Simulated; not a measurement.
# Mo2N: substituted relatives, part 2 of 3

The structure type of Mo2N is kept and its elements are changed: Mo → Ru. Wanted are volume, gap and formation energy of each.

DFT r2SCAN, scalar-relativistic, plane waves, PAW.

## (4) A loose first relaxation (Ru2N)

Contents of input.yaml:

```yaml
crystal:
  lattice:
    - [1.3995328737, 0.8080206814, 4.8496202107]
    - [-1.3995328737, 0.8080206814, 4.8496202107]
    - [0.0, -1.6160413627, 4.8496202107]
  atoms:
    - { symbol: Ru, position: [0.2428328877, 0.2428328877, 0.2428328877], spin: 0.41 }
    - { symbol: Ru, position: [0.7571671123, 0.7571671123, 0.7571671123], spin: 0.41 }
    - { symbol: "N", position: [0.0, 0.0, 0.0] }
basis:
  ecutwfc: 500
kpoints:
  mp_grid: { grid: [12, 12, 12] }
hamiltonian:
  xc: r2scan
scf:
  occupations: { method: gaussian, width: 0.1 }
output:
  forces: true
  stress: true
  eigenvalues: true
  populations: true
magnetization:
  spin_polarized: true
relax:
  adjacent_minimum: "off"
  f_tol: 0.05
  max_steps: 60
  cell: { stress_tol: 0.5 }
```

Command:

```sh
dft run input.yaml --threads 1 --pin off --max-ram 2560MiB --backend cpu --events-out ev --progress --plain --runs-dir out
```

The log of the run:

```text
Warning: RAYON_NUM_THREADS=1 ignored (pool sized by the plan → 1); use --threads N
basis.fft_grid_basis auto: the FFT boxes are laid along the combinations [[1, 0, -1], [0, 1, -1], [0, 0, 1]] of the cell's own vectors, 2.799, 2.799 and 5.112 Å long. The dense box has 24×24×40 points. Along the cell's own vectors, as sized, it would have 40×40×40, 2.78 times as many. Of the 12 symmetry operations that the crystal satisfies within crystal.symmetry.tolerance (time reversal apart; of a slab, those that keep its plane) the dense box along the cell's own vectors carries 12, and the one as laid loses 8 of those. basis.fft_grid_basis: typed keeps the cell's own vectors: state it where this run's energies or levels are differenced outside the engine with another run's, or held beside a run that keeps those vectors.
Engine: dft, x86_64-unknown-linux-gnu
Pseudopotentials: kind: paw
Pseudopotential: Ru, paw, valence charge 16, recommended cutoff 500 eV (meta_gga), Ru.paw
Pseudopotential: N, paw, valence charge 5, recommended cutoff 500 eV (meta_gga), N.paw
Functional definition: r2SCAN
  parameter k0 = 0.174
  parameter k1 = 0.065
  parameter a1 = 4.9479
  exchange = r2scan_x(k0 = k0, k1 = k1, a1 = a1)
  correlation = r2scan_c
Crystal: 3 atoms, lattice volume = 32.905 Å³
Basis set: ecut = 500 eV, 833 PW (Γ), FFT grids on a1−a3, a2−a3, a3, exchange–correlation on 96×96×160 points (64 copies of the dense FFT grid, shifted against one another)
Bands: 23, of which v1, the nominal top of the filled ones, is band 19 counted from 1 (18 counted from 0)
Symmetry: 12 space group operations
Space group: R-3m (ITA 166), of the structure as read, at distance tolerance 3.2e-5 Å
Magnetic group: BNS 166.97 (UNI 1327), of the structure as read, at distance tolerance 3.2e-5 Å
k-points: 189 of 1728
Non-local potential: Ru, projectors of the file, l = 0: 3, l = 1: 2, l = 2: 2, l = 3: 1
Non-local potential: N, projectors of the file, l = 0: 2, l = 1: 2, l = 2: 1
PAW form: soft (Blöchl's): semilocal exchange-correlation on the pseudo side does not see the compensation charge
PAW frozen core: Ru, regenerated for the run's functional (the file was generated under x = pbe(κ = 0.804, μ = 0.2195149727645171), c = pbe(β = 0.06672455060314922))
PAW frozen core: N, regenerated for the run's functional (the file was generated under x = pbe(κ = 0.804, μ = 0.2195149727645171), c = pbe(β = 0.06672455060314922))
PAW one-centre angular grid: Ru, 590 points (default); XC on 160 Gauss nodes
PAW one-centre angular grid: N, 302 points (default); XC on 160 Gauss nodes
Initial density: superposition of atomic densities (chi_scale 0.1, normalization cell, long waves kept (reshape's long-wave potential 0.07 eV rms))
Starting moments: Σ|m| = 0.82 μB on 2 of 3 sites
Initial wavefunctions: pseudopotential atomic-orbital guess
Functional: x = r2scan, c = r2scan; τ floored in thin density (d = 2e-4 eV/Å³)
SCF iter   1: F=—  HF=-12165.777297 eV  |F-HF|=—  |Δ(HF+E_count)|=         —  Δρ=5.29e-2 (↑5.25e-2 ↓5.29e-2)  dr2=3.75e0  dr2_τ=8.98e-2  dr2_m=4.34e-3  M=0.653 μB ∫|m|=0.661 μB  β_m=1.00  ethr=3.10e-3  ⟨swp⟩=4.9  Hψ=33070  notcnv=0
Mixer restart at iter 1: flushing history
preconditioner: auto → Kerker (q_TF=auto, 2.782 Å⁻¹)  [metal: Δε(μ)=0.001 eV  Ē_g=7.927 eV  σ=0.100 eV  W_gap=0.01  n_scr=16 (ndim 8)  ℏωp=29.7 eV  f_vac=0.000  D(μ)=3.29/eV (n_scr^D=36)]
spin=Collinear: Kerker preconditioning applied to the charge; magnetization (m = ρ↑ − ρ↓) channel mixes plain (no charge-response kernel on spin).
SCF iter   2: F=—  HF=-12164.888697 eV  |F-HF|=—  |Δ(HF+E_count)|=   8.89e-1  Δρ=3.33e-2 (↑3.32e-2 ↓3.33e-2)  dr2=1.45e0  dr2_τ=1.25e-2  dr2_m=5.10e-4  M=0.620 μB ∫|m|=0.646 μB  β_m=1.00  ethr=3.10e-3  ⟨swp⟩=2.7  Hψ=16256  notcnv=0  defer=93  κ⁻¹=1.0e0(r=1)
SCF iter   3: F=—  HF=-12164.600701 eV  |F-HF|=—  |Δ(HF+E_count)|=   2.88e-1  Δρ=1.62e-2 (↑1.62e-2 ↓1.60e-2)  dr2=4.35e-1  dr2_τ=2.67e-3  dr2_m=5.98e-5  M=0.597 μB ∫|m|=0.643 μB  β_m=1.00  ethr=3.10e-3  ⟨swp⟩=2.4  Hψ=13800  notcnv=0  defer=93  κ⁻¹=6.7e-2(r=2)
SCF iter   4: F=—  HF=-12164.606887 eV  |F-HF|=—  |Δ(HF+E_count)|=   6.19e-3  Δρ=1.12e-2 (↑1.12e-2 ↓1.12e-2)  dr2=2.48e-1  dr2_τ=1.28e-3  dr2_m=4.12e-5  M=0.588 μB ∫|m|=0.633 μB  β_m=1.00  ethr=1.18e-3  ⟨swp⟩=2.0  Hψ=12956  notcnv=0  defer=83  κ⁻¹=1.6e-2(r=3)
SCF iter   5: F=—  HF=-12164.621925 eV  |F-HF|=—  |Δ(HF+E_count)|=         —  Δρ=5.21e-3 (↑3.93e-3 ↓5.21e-3)  dr2=1.83e-2  dr2_τ=4.49e-4  dr2_m=2.42e-3  M=0.466 μB ∫|m|=0.516 μB  β_m=1.00  ethr=6.69e-4  ⟨swp⟩=2.0  Hψ=13382  notcnv=0  defer=86
Mixer restart at iter 5: flushing history
SCF iter   6: F=—  HF=-12164.624042 eV  |F-HF|=—  |Δ(HF+E_count)|=   2.12e-3  Δρ=4.56e-3 (↑3.62e-3 ↓4.56e-3)  dr2=1.18e-2  dr2_τ=3.98e-4  dr2_m=2.80e-3  M=0.366 μB ∫|m|=0.416 μB  β_m=0.64  ethr=4.95e-5  ⟨swp⟩=1.0  Hψ=11391  notcnv=0  defer=81  κ⁻¹=1.0e0(r=1)
SCF iter   7: F=—  HF=-12164.630196 eV  |F-HF|=—  |Δ(HF+E_count)|=   6.15e-3  Δρ=3.27e-3 (↑3.27e-3 ↓2.87e-3)  dr2=2.36e-3  dr2_τ=1.09e-4  dr2_m=2.49e-3  M=0.067 μB ∫|m|=0.107 μB  β_m=0.69  ethr=3.18e-5  ⟨swp⟩=2.2  Hψ=13411  notcnv=0  defer=81  κ⁻¹=1.1e-2(r=2)
SCF iter   8: F=—  HF=-12164.626313 eV  |F-HF|=—  |Δ(HF+E_count)|=   3.88e-3  Δρ=1.39e-3 (↑1.39e-3 ↓1.20e-3)  dr2=3.89e-4  dr2_τ=3.30e-5  dr2_m=4.34e-4  M=-0.104 μB ∫|m|=0.106 μB  β_m=1.00  ethr=6.38e-6  ⟨swp⟩=2.3  Hψ=16247  notcnv=0  defer=82  κ⁻¹=4.7e-3(r=3)
SCF iter   9: F=—  HF=-12164.624279 eV  |F-HF|=—  |Δ(HF+E_count)|=   2.03e-3  Δρ=4.69e-4 (↑3.44e-4 ↓4.69e-4)  dr2=6.52e-5  dr2_τ=2.91e-6  dr2_m=2.16e-5  M=-0.162 μB ∫|m|=0.180 μB  β_m=1.00  ethr=1.05e-6  ⟨swp⟩=2.7  Hψ=16427  notcnv=0  defer=80  κ⁻¹=4.1e-3(r=4)
SCF iter  10: F=—  HF=-12164.624472 eV  |F-HF|=—  |Δ(HF+E_count)|=   1.93e-4  Δρ=4.08e-4 (↑4.08e-4 ↓4.06e-4)  dr2=2.80e-5  dr2_τ=5.30e-6  dr2_m=4.25e-5  M=-0.132 μB ∫|m|=0.148 μB  β_m=1.00  ethr=1.76e-7  ⟨swp⟩=2.1  Hψ=14732  notcnv=0  defer=80  κ⁻¹=7.0e-4(r=5)
SCF iter  11: F=—  HF=-12164.624573 eV  |F-HF|=—  |Δ(HF+E_count)|=   1.01e-4  Δρ=4.34e-4 (↑4.17e-4 ↓4.34e-4)  dr2=2.35e-5  dr2_τ=5.95e-6  dr2_m=4.96e-5  M=-0.116 μB ∫|m|=0.131 μB  β_m=1.00  ethr=7.56e-8  ⟨swp⟩=2.4  Hψ=14171  notcnv=0  defer=80  κ⁻¹=5.8e-5(r=6)
SCF iter  12: F=—  HF=-12164.624655 eV  |F-HF|=—  |Δ(HF+E_count)|=   8.17e-5  Δρ=4.24e-4 (↑3.98e-4 ↓4.24e-4)  dr2=2.23e-5  dr2_τ=5.49e-6  dr2_m=4.64e-5  M=-0.101 μB ∫|m|=0.114 μB  β_m=0.30  ethr=6.35e-8  ⟨swp⟩=2.1  Hψ=12756  notcnv=0  defer=80  κ⁻¹=7.4e-6(r=7)
SCF iter  13: F=—  HF=-12164.624902 eV  |F-HF|=—  |Δ(HF+E_count)|=   2.47e-4  Δρ=1.64e-4 (↑1.56e-4 ↓1.64e-4)  dr2=1.13e-5  dr2_τ=2.97e-7  dr2_m=5.41e-6  M=0.007 μB ∫|m|=0.008 μB  β_m=1.00  ethr=6.02e-8  ⟨swp⟩=3.0  Hψ=22835  notcnv=0  defer=80  κ⁻¹=2.6e-6(r=8)
SCF iter  14: F=—  HF=-12164.624773 eV  |F-HF|=—  |Δ(HF+E_count)|=   1.29e-4  Δρ=1.74e-4 (↑1.74e-4 ↓1.62e-4)  dr2=8.53e-7  dr2_τ=9.41e-7  dr2_m=7.85e-6  M=0.076 μB ∫|m|=0.086 μB  β_m=1.00  ethr=3.04e-8  ⟨swp⟩=3.0  Hψ=22847  notcnv=0  defer=79  κ⁻¹=2.4e-6(r=8)
SCF iter  15: F=—  HF=-12164.624841 eV  |F-HF|=—  |Δ(HF+E_count)|=   6.78e-5  Δρ=1.01e-4 (↑1.01e-4 ↓9.21e-5)  dr2=1.40e-7  dr2_τ=3.30e-7  dr2_m=2.70e-6  M=0.053 μB ∫|m|=0.059 μB  β_m=1.00  ethr=2.31e-9  ⟨swp⟩=3.0  Hψ=22921  notcnv=0  defer=79  κ⁻¹=7.7e-6(r=8)
SCF iter  16: F=—  HF=-12164.624884 eV  |F-HF|=—  |Δ(HF+E_count)|=   4.30e-5  Δρ=5.06e-5 (↑5.06e-5 ↓4.94e-5)  dr2=1.53e-8  dr2_τ=9.05e-8  dr2_m=7.48e-7  M=0.028 μB ∫|m|=0.032 μB  β_m=1.00  ethr=3.79e-10  ⟨swp⟩=4.0  Hψ=24464  notcnv=0  defer=79  κ⁻¹=2.1e-5(r=8)
SCF iter  17: F=—  HF=-12164.624894 eV  |F-HF|=—  |Δ(HF+E_count)|=   1.06e-5  Δρ=3.07e-5 (↑2.98e-5 ↓3.07e-5)  dr2=2.36e-8  dr2_τ=3.20e-8  dr2_m=2.62e-7  M=0.017 μB ∫|m|=0.019 μB  β_m=1.00  ethr=4.13e-11  ⟨swp⟩=4.0  Hψ=25207  notcnv=0  defer=79  κ⁻¹=6.1e-5(r=8)
SCF iter  18: F=—  HF=-12164.624900 eV  |F-HF|=—  |Δ(HF+E_count)|=   5.68e-6  Δρ=1.18e-5 (↑1.07e-5 ↓1.18e-5)  dr2=2.45e-8  dr2_τ=3.04e-9  dr2_m=2.26e-8  M=0.005 μB ∫|m|=0.006 μB  β_m=1.00  ethr=4.13e-11  ⟨swp⟩=4.0  Hψ=25481  notcnv=0  defer=79  κ⁻¹=5.9e-6(r=8)
SCF iter  19: F=—  HF=-12164.624899 eV  |F-HF|=—  |Δ(HF+E_count)|=   7.09e-7  Δρ=1.32e-5 (↑1.27e-5 ↓1.32e-5)  dr2=6.75e-9  dr2_τ=5.67e-9  dr2_m=4.71e-8  M=-0.008 μB ∫|m|=0.009 μB  β_m=1.00  ethr=4.13e-11  ⟨swp⟩=4.0  Hψ=25624  notcnv=0  defer=78  κ⁻¹=3.8e-6(r=8)
SCF iter  20: F=—  HF=-12164.624901 eV  |F-HF|=—  |Δ(HF+E_count)|=   1.24e-6  Δρ=2.96e-6 (↑1.57e-6 ↓2.96e-6)  dr2=1.23e-9  dr2_τ=7.46e-11  dr2_m=8.09e-10  M=-0.001 μB ∫|m|=0.001 μB  β_m=1.00  ethr=1.82e-11  ⟨swp⟩=4.0  Hψ=25102  notcnv=0  defer=78  κ⁻¹=2.9e-6(r=8)
SCF iter  21: F=—  HF=-12164.624901 eV  |F-HF|=—  |Δ(HF+E_count)|=   8.10e-9  Δρ=1.95e-6 (↑1.04e-6 ↓1.95e-6)  dr2=4.79e-10  dr2_τ=3.05e-11  dr2_m=1.97e-10  M=-0.000 μB ∫|m|=0.000 μB  β_m=1.00  ethr=3.32e-12  ⟨swp⟩=2.9  Hψ=16888  notcnv=0  defer=78  κ⁻¹=2.2e-6(r=8)
SCF iter  22: F=—  HF=-12164.624901 eV  |F-HF|=—  |Δ(HF+E_count)|=   1.00e-9  Δρ=1.65e-6 (↑1.65e-6 ↓1.48e-6)  dr2=4.88e-11  dr2_τ=7.84e-11  dr2_m=7.23e-10  M=0.000 μB ∫|m|=0.000 μB  β_m=1.00  ethr=1.29e-12  ⟨swp⟩=2.1  Hψ=34413  notcnv=0  κ⁻¹=7.8e-6(r=8)
SCF iter  23: F=-12164.624901 eV  HF=-12164.624901 eV  |F-HF|=1.29e-10  |Δ(HF+E_count)|=   2.67e-9  Δρ=4.30e-7 (↑4.30e-7 ↓2.54e-7)  dr2=2.23e-11  dr2_τ=2.34e-12  dr2_m=2.42e-11  M=0.000 μB ∫|m|=0.000 μB  ethr=1.00e-12  ⟨swp⟩=3.0  Hψ=24287  notcnv=0
WARN: the starting moments were not kept: the SCF closed with an absolute magnetisation of 4.3e-5 μB, where they sum to 0.82 μB in size (2 sites). That is at most 0.1 of that sum. Measured as dr2_m measures the in/out step, that magnetisation stands 5.6e-10 eV from none, at or under the dr2_threshold of 1.0e-7 eV: it is no larger than a step whose dr2_m would equal this threshold. The system may hold no moment; this SCF shows only that its start led to no more than that. To try another start: raise the starting moments (crystal.atoms[].spin, magnetization.per_species, magnetization.initial_magnetization, or on a non-collinear deck that types none of these the spinor_matrix: blocks that start its atoms; where the total moment is fixed, keep their sum and leave initial_magnetization as it is; typed ones take the place of any that the run laid by itself, positive ones on a crystal's lanthanoids without a Hubbard term where scf.initial_density.shell_occupations: [] is typed) or, if the notice of its spin-set hold's release reads "site moments contracting" or "site moments show no strong build", lengthen the hold (scf.mixing.spin_hold: { on: { confirm: 4 } }). Each may lead to a state that holds a moment. A second SCF, from the converged charge density, with the starting moments and any scf.initial_density.shell_occupations laid on it anew, would have followed, and was not run: the deck does not ask for one (magnetization.retry_lost_moments is false, the default). To let it run, set magnetization.retry_lost_moments: true and run the deck again, where that key's refused combinations let it; where memory then withholds it, that run's warning says so.
SCF 1 converged in 23 iterations: F = -12164.624901 eV  dr2 = 2.23e-11
relax step   1: F+E_penalty+E_count = -12164.62490052 eV  Δ(F+E_penalty+E_count) = +0.000e0 eV  max|allowed force component| = 8.792e-1 eV/Å  Δτ_max = 0.0000 Å  P = +4.554 GPa  Ω = 32.905 Å³  (23 SCF iters, dr2 threshold 1.00e-7 eV, accepted)
[... 23 lines left out ...]
relax step   2: F+E_penalty+E_count = -12164.69099751 eV  Δ(F+E_penalty+E_count) = -6.610e-2 eV  max|allowed force component| = 2.283e-1 eV/Å  Δτ_max = 0.0266 Å  P = +2.586 GPa  Ω = 32.819 Å³  energy of the carried Pulay correction = +7.146e-5 eV  (14 SCF iters, dr2 threshold 3.00e-7 eV, accepted)
[... 22 lines left out ...]
relax step   3: F+E_penalty+E_count = -12164.69465396 eV  Δ(F+E_penalty+E_count) = -3.656e-3 eV  max|allowed force component| = 7.777e-2 eV/Å  Δτ_max = 0.0037 Å  P = -2.003 GPa  Ω = 33.188 Å³  energy of the carried Pulay correction = -2.341e-4 eV  (16 SCF iters, dr2 threshold 3.00e-7 eV, accepted)
[... 22 lines left out ...]
relax step   4: F+E_penalty+E_count = -12164.69869459 eV  Δ(F+E_penalty+E_count) = -4.041e-3 eV  max|allowed force component| = 3.635e-3 eV/Å  Δτ_max = 0.0051 Å  P = +0.335 GPa  Ω = 32.947 Å³  energy of the carried Pulay correction = -3.499e-5 eV  (17 SCF iters, dr2 threshold 3.00e-7 eV, accepted)
[... 15 lines left out ...]
relax step   5: F+E_penalty+E_count = -12164.69890965 eV  Δ(F+E_penalty+E_count) = -2.151e-4 eV  max|allowed force component| = 3.618e-3 eV/Å  Δτ_max = 0.0000 Å  P = +0.333 GPa  Ω = 32.947 Å³  stress off target by 4.00e-1 GPa  SCF on the basis re-selected at this cell (its energy is not comparable with the rows above)  (10 SCF iters)
basis re-selected at this cell: Δ(F+E_penalty+E_count) = -2.151e-4 eV, ΔP = -0.002 GPa vs the last step (what re-selecting the basis moved, of the pressure what is left beyond the Pulay correction that the steps carried, after the strain that the cell walked since its last selection, with what the two solves' SCF thresholds leave and, on support functions, any second-order correction that the steps lacked; it is no measure of the basis error at this ecutwfc). This SCF's stress stands 4.00e-1 GPa from its target on what of the cell is left free (relax.cell.stress_tol is 5.00e-1 GPa) and its largest allowed force component is 3.62e-3 eV/Å (relax.f_tol is 5.00e-2 eV/Å): within both
SCF converged after 10 iterations
Stability not checked: this state was not tested for a lower state beside it, because the mixer in use, unlike msr1, does not test its closes by its own steps (another_mixer; see scf.mixing.algorithm and scf.lower_state_search)
Magnetization: -0.0000 μB (18.5000 up, 18.5000 down)
Absolute magnetization: 0.0000 μB (∫|ρ↑−ρ↓|, with the PAW one-centre terms)
Spin contamination: 0.0000 ħ² per cell (⟨S²⟩ above its minimum at these occupations)
Per-site moments (μB) at R_I (Å): [(-2.6522121239811093e-7, 0.8737511649010734), (-2.652212122228508e-7, 0.8737511649010731), (-5.5038659336528845e-8, 0.8737511649010731)]
Free energy (F): -12164.698910 eV
Harris-Foulkes:  -12164.698910 eV  (|F-HF|=1.08e-9)
Internal energy: -12164.682724 eV  (E = F + TS)
E sigma→0 (E₀):  -12164.690817 eV
Entropy (-TS):   -0.016186 eV (-5.395 meV/atom)
Fermi energy:    22.011382 eV
--- Per-component energies (eV) ---
  E_band       = -137.442130
  E_kinetic    = 1159.483684
  E_local      = -2724.407365  (includes V_loc(G=0)·N_el)
  E_nonlocal   = 734.491132
  E_hartree    = 872.062525
  E_xc         = -426.916532
  E_vxc        = -615.741227  (∫ρ·V_xc dr)
  E_paw        = -7087.313966  (= ΣΔE_a)
  E_vpaw       = -477.145976  (= ΣTr[D̂ρ^β])
  E_aug_tail   = 0.000167  (compensation charges beyond the density's cutoff)
  E_vtau       = 41.753457  (kinetic-family band-sum trace: ∫τ·v_τ [+ j·A + Jᵃ·Aᵃ] dr)
  E_ewald      = -4691.430895
  E_core_change = -0.651476  (= ΣΔE_core)
  E_smearing   = -0.016186  (= −TS)
  E_closure    = 0.000000  (closes the sum)
  Σ components = -12164.698910   (vs F -12164.698910, Δ=0.00e0)
--- Forces (eV/Å), atoms counted from 1 ---
  atom   1  Ru     0.00000000     0.00000000     0.00361775
  atom   2  Ru    -0.00000000    -0.00000000    -0.00361775
  atom   3  N      0.00000000    -0.00000000     0.00000000
  max |Σ_I F_I| component: 1.68e-29 eV/Å
--- Stress (GPa, compression-positive) ---
        0.400240       0.000000      -0.000000
        0.000000       0.400240      -0.000000
       -0.000000      -0.000000       0.197617
  P = ⅓ Tr σ = 0.3327 GPa (3.327 kbar)
--- Band table (eV; the first three rows and the last of 378) ---
  k-point 0 ↑: bands = ["-53.6231", "-53.5367", "-23.1551", "-22.5584", "-22.4689", "-22.4689", "-22.3990", "-22.3990", "3.7315", "13.5131", "16.4732", "16.7682", "16.7682", "18.7258", "19.0123", "19.0123", "19.9005", "20.7806", "20.7806", "21.2312", "21.2312", "24.1106", "24.1106"]
  k-point 1 ↑: bands = ["-53.6154", "-53.5317", "-23.1383", "-22.5777", "-22.4989", "-22.4809", "-22.4478", "-22.4094", "3.8219", "13.6681", "16.1253", "16.8203", "16.9671", "18.7396", "18.8623", "19.1682", "19.3534", "20.6982", "20.9367", "21.2590", "21.6925", "23.9961", "24.2517"]
  k-point 2 ↑: bands = ["-53.5940", "-53.5182", "-23.0914", "-22.6768", "-22.5803", "-22.5334", "-22.5131", "-22.4378", "4.0687", "14.0368", "15.4971", "16.9110", "17.2167", "18.3798", "18.6870", "18.7659", "19.5611", "20.7042", "20.9904", "21.2812", "22.7787", "23.8625", "24.5958"]
  k-point 188 ↓: bands = ["-53.6131", "-53.5468", "-23.0225", "-22.6985", "-22.4641", "-22.4641", "-22.4039", "-22.4039", "3.8818", "12.9955", "16.2980", "17.0939", "17.0939", "18.7484", "18.9404", "18.9404", "19.8410", "19.8410", "20.8205", "21.5844", "21.5844", "24.4407", "24.4407"]
--- Relaxed structure (4 steps of the walk, 4 accepted, 1 SCFs on fresh bases) ---
  F+E_penalty+E_count = -12164.69890965 eV   max|allowed force component| = 3.618e-3 eV/Å   (the final SCF, on the basis selected at the relaxed cell)
  cell:  # Å, volume = 32.9473 Å³
    - [1.3755116601006359, 0.7941520272498475, 5.026901191187107]
    - [-1.3755116601006359, 0.7941520272498475, 5.026901191187107]
    - [-2.9949161098221285e-33, -1.588304054447867, 5.026901191195295]
  atoms:
    - { symbol: Ru, position: [0.24040487311515393, 0.24040487311515393, 0.24040487311515388] }
    - { symbol: Ru, position: [0.759595126884846, 0.759595126884846, 0.759595126884846] }
    - { symbol: N, position: [1.987238634276002e-20, 1.9872386342760204e-20, 1.987238634304953e-20] }
--- Löwdin populations: 3 sites ---
  site symbol       q [e]    m [muB]
     0     Ru     15.5959    -0.0000
     1     Ru     15.5959    -0.0000
     2      N      5.6410    -0.0000
  spilling = 0.004518 (of n_electrons = 37.000000)
```

Wall time 8.1 min (1 thread of Intel Xeon Platinum 8259CL at 2.50GHz (Skylake/Cascade Lake), shared host); peak memory 0.72 GiB.

Step by step:

```csv
step,energy from step 1 (eV/cell),largest force component (eV/Å),pressure (GPa),volume (Å³)
1,0.0000,0.8792,4.55,32.91
2,-0.0661,0.2283,2.59,32.82
3,-0.0698,0.0778,-2.00,33.19
4,-0.0738,0.0036,0.33,32.95
5,-0.0740,0.0036,0.33,32.95
```

Step 1 is the start. Step 5 repeats the geometry before it on a plane-wave basis chosen anew for that cell, so its energy need not be comparable with the rows above.

Lengths and angles in the start's conventional setting:

|  | before | after | change |
| --- | --- | --- | --- |
| a (Å) | 2.799 | 2.751 | -1.7 % |
| b (Å) | 2.799 | 2.751 | -1.7 % |
| c (Å) | 14.549 | 15.081 | +3.7 % |
| volume (Å³/atom) | 10.97 | 10.98 | +0.1 % |
| shortest distance (Å) | 2.085 | 2.118 | +1.6 % |
| space group (0.01 Å) | R-3m | R-3m | same |

Forces and stress were held to the start's 12 operations: a distortion of lower symmetry was not tested.

Site by site:

| atom | Löwdin electrons |
| --- | --- |
| Ru1 | 15.60 |
| Ru2 | 15.60 |
| N3 | 5.64 |

The Löwdin counts miss 0.17 of the 37 electrons, which the atomic orbitals do not span, so they are no charges.

(Part 2 of 3 ends here.)
